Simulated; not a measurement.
# SrSnP (P4/nmm): equation of state

Aim: the bulk modulus of SrSnP (P4/nmm) from energies at several volumes around the relaxed one, with shape and atoms relaxed at each.

Method: DFT PBE, scalar-relativistic, plane waves, PAW.

### 1 The starting structure

Symmetry: P4/nmm, No. 129, tetragonal system. The conventional cell has a = 4.391 Å, b = 4.391 Å, c = 9.039 Å, α = 90.00°, β = 90.00°, γ = 90.00°. Sr (site symmetry 4mm) is surrounded by 5 P at 3.06 to 3.11 Å and 1 Sn at 3.49 Å. Sn (site symmetry 4mm) has 1 P at 2.48 Å as nearest neighbours. P (site symmetry 4mm) has 1 Sn at 2.48 Å and 5 Sr at 3.06 to 3.11 Å as nearest neighbours.

As a file:

```cif
data_structure
_symmetry_space_group_name_H-M 'P 1'
_symmetry_Int_Tables_number 1
_cell_length_a 4.3910
_cell_length_b 4.3910
_cell_length_c 9.0385
_cell_angle_alpha 90.000
_cell_angle_beta 90.000
_cell_angle_gamma 90.000
_cell_volume 174.27
loop_
_atom_site_label
_atom_site_type_symbol
_atom_site_fract_x
_atom_site_fract_y
_atom_site_fract_z
_atom_site_occupancy
Sr1 Sr 0.00000 0.50000 0.66620 1
Sr2 Sr 0.50000 0.00000 0.33380 1
Sn1 Sn 0.50000 0.00000 0.94734 1
Sn2 Sn 0.00000 0.50000 0.05266 1
P1 P 0.00000 0.50000 0.32736 1
P2 P 0.50000 0.00000 0.67264 1
```

An earlier run at PBE left this cell at 29.045 Å³/atom and 0.00 GPa (10×10×6 mesh).

Volume factors to run: 0.980, 1.020, 0.960, 1.040.

### 2 At 0.980 of the relaxed volume

input.yaml reads:

```yaml
crystal:
  lattice:
    - [4.3615042284, 0.0, 0.0]
    - [0.0, 4.3615042284, 0.0]
    - [0.0, 0.0, 8.9778780185]
  atoms:
    - { symbol: Sr, position: [0.0, 0.5, 0.666199794] }
    - { symbol: Sr, position: [0.5, 0.0, 0.333800206] }
    - { symbol: Sn, position: [0.5, 0.0, 0.9473373275] }
    - { symbol: Sn, position: [0.0, 0.5, 0.0526626725] }
    - { symbol: P, position: [0.0, 0.5, 0.3273607346] }
    - { symbol: P, position: [0.5, 0.0, 0.6726392654] }
basis:
  ecutwfc: 420
  ecutrho_ratio: 4
kpoints:
  mp_grid: { grid: [10, 10, 6] }
hamiltonian:
  xc: pbe
scf:
  occupations: { method: gaussian, width: 0.05 }
output:
  forces: true
  stress: true
  eigenvalues: true
relax:
  f_tol: 0.01
  max_steps: 40
  cell: { stress_tol: 0.1, fix: [volume] }
```

The run is started by

```
dft run input.yaml --threads 4 --pin off --max-ram 10240MiB --backend cpu --events-out ev --progress --plain --runs-dir out
```

Output, shortened:

```text
Warning: RAYON_NUM_THREADS=4 ignored (pool sized by the plan → 4); use --threads N
[...]
Pseudopotentials: kind: paw
Pseudopotential: Sr, paw, valence charge 10, recommended cutoff 420 eV (normal), Sr.paw
Pseudopotential: Sn, paw, valence charge 14, recommended cutoff 420 eV (normal), Sn.paw
Pseudopotential: P, paw, valence charge 5, recommended cutoff 420 eV (normal), P.paw
Functional definition: PBE
[...]
Crystal: 6 atoms, lattice volume = 170.784 Å³
Basis set: ecut = 420 eV, 3359 PW (Γ), exchange–correlation on 60×60×128 points (8 copies of the dense FFT grid, shifted against one another)
Bands: 35, of which v1, the nominal top of the filled ones, is band 29 counted from 1 (28 counted from 0)
Symmetry: 16 space group operations
[...]
--- Relaxed structure (3 steps of the walk, 3 accepted, 1 SCFs on fresh bases) ---
  F+E_penalty+E_count = -20652.78530320 eV   max|allowed force component| = 3.602e-3 eV/Å   (the final SCF, on the basis selected at the relaxed cell)
  cell:  # Å, volume = 170.7837 Å³
    - [4.361189536195827, 0.0, 0.0]
    - [0.0, 4.361189536195827, 0.0]
    - [0.0, 0.0, 8.979173706353524]
  atoms:
    - { symbol: Sr, position: [-3.557608709815781e-37, 0.5, 0.6665893218434822] }
    - { symbol: Sr, position: [0.5, -6.648056679958783e-38, 0.3334106781565178] }
    - { symbol: Sn, position: [0.5, 2.5693840682002862e-37, 0.9476822910881775] }
    - { symbol: Sn, position: [5.498122551533479e-37, 0.5, 0.05231770891182271] }
    - { symbol: P, position: [-3.126383411656292e-37, 0.5, 0.3280470504105427] }
    - { symbol: P, position: [0.5, -8.804183170756226e-38, 0.6719529495894572] }
```

It took 24 s on 4 threads of Intel Xeon Platinum 8375C at 2.90GHz (Ice Lake), shared host; peak memory 0.82 GiB.

Step by step:

| step | energy from step 1 (meV/atom) | largest force component (eV/Å) | pressure (GPa) | volume (Å³/atom) |
| --- | --- | --- | --- | --- |
| 1 | 0.0 | 0.100 | 0.97 | 28.464 |
| 2 | -0.1 | 0.037 | 0.84 | 28.464 |
| 3 | -0.2 | 0.004 | 0.87 | 28.464 |
| 4 | -0.2 | 0.004 | 0.87 | 28.464 |

Step 1 is the start. Step 4 repeats the geometry before it on a plane-wave basis chosen anew for the final cell, which leaves the energy as it was. The run keeps the 16 symmetry operations that it found, so it can't reach a distortion that breaks them.

This gives: volume 28.464 Å³/atom, pressure 0.87 GPa, a metal on this mesh.

### 3 Volume × 1.020

Changes to input.yaml since step 2:

```diff
@@ -2,5 +2,5 @@
   lattice:
-    - [4.3615042284, 0.0, 0.0]
-    - [0.0, 4.3615042284, 0.0]
-    - [0.0, 0.0, 8.9778780185]
+    - [4.4200548959, 0.0, 0.0]
+    - [0.0, 4.4200548959, 0.0]
+    - [0.0, 0.0, 9.0984008298]
   atoms:
```

The run is started by

```
dft run input.yaml --threads 4 --pin off --max-ram 10240MiB --backend cpu --events-out ev --progress --plain --runs-dir out
```

Output, shortened:

```text
Warning: RAYON_NUM_THREADS=4 ignored (pool sized by the plan → 4); use --threads N
[...]
Pseudopotentials: kind: paw
Pseudopotential: Sr, paw, valence charge 10, recommended cutoff 420 eV (normal), Sr.paw
Pseudopotential: Sn, paw, valence charge 14, recommended cutoff 420 eV (normal), Sn.paw
Pseudopotential: P, paw, valence charge 5, recommended cutoff 420 eV (normal), P.paw
Functional definition: PBE
[...]
Crystal: 6 atoms, lattice volume = 177.754 Å³
[...]
    - [1.9088487315606355e-33, -1.0907707037489345e-33, 9.100629918890355]
  atoms:
    - { symbol: Sr, position: [-1.3344088690294298e-34, 0.5, 0.6656835741084804] }
    - { symbol: Sr, position: [0.5, -1.0691058840368783e-50, 0.33431642589151983] }
    - { symbol: Sn, position: [0.5, 0.0, 0.9469015372719608] }
    - { symbol: Sn, position: [1.0076148602875283e-34, 0.5, 0.05309846272803925] }
    - { symbol: P, position: [8.442178559165772e-35, 0.5, 0.3266955468186907] }
    - { symbol: P, position: [0.5, 2.1382117680737565e-50, 0.6733044531813095] }
```

Wall time 26 s (4 threads of Intel Xeon Platinum 8375C at 2.90GHz (Ice Lake), shared host); peak memory 0.83 GiB.

How the relaxation went:

| step | energy from step 1 (meV/atom) | largest force component (eV/Å) | pressure (GPa) | volume (Å³/atom) |
| --- | --- | --- | --- | --- |
| 1 | 0.0 | 0.095 | -0.87 | 29.626 |
| 2 | -0.1 | 0.034 | -0.75 | 29.626 |
| 3 | -0.2 | 0.004 | -0.78 | 29.626 |
| 4 | -0.2 | 0.004 | -0.78 | 29.626 |

Step 1 is the start. Step 4 repeats the geometry before it on a plane-wave basis chosen anew for the final cell, which leaves the energy as it was. The run keeps the 16 symmetry operations that it found, so it can't reach a distortion that breaks them.

Read off: volume 29.626 Å³/atom, pressure -0.78 GPa, a metal on this mesh.

(Continued in part 2 of 3.)
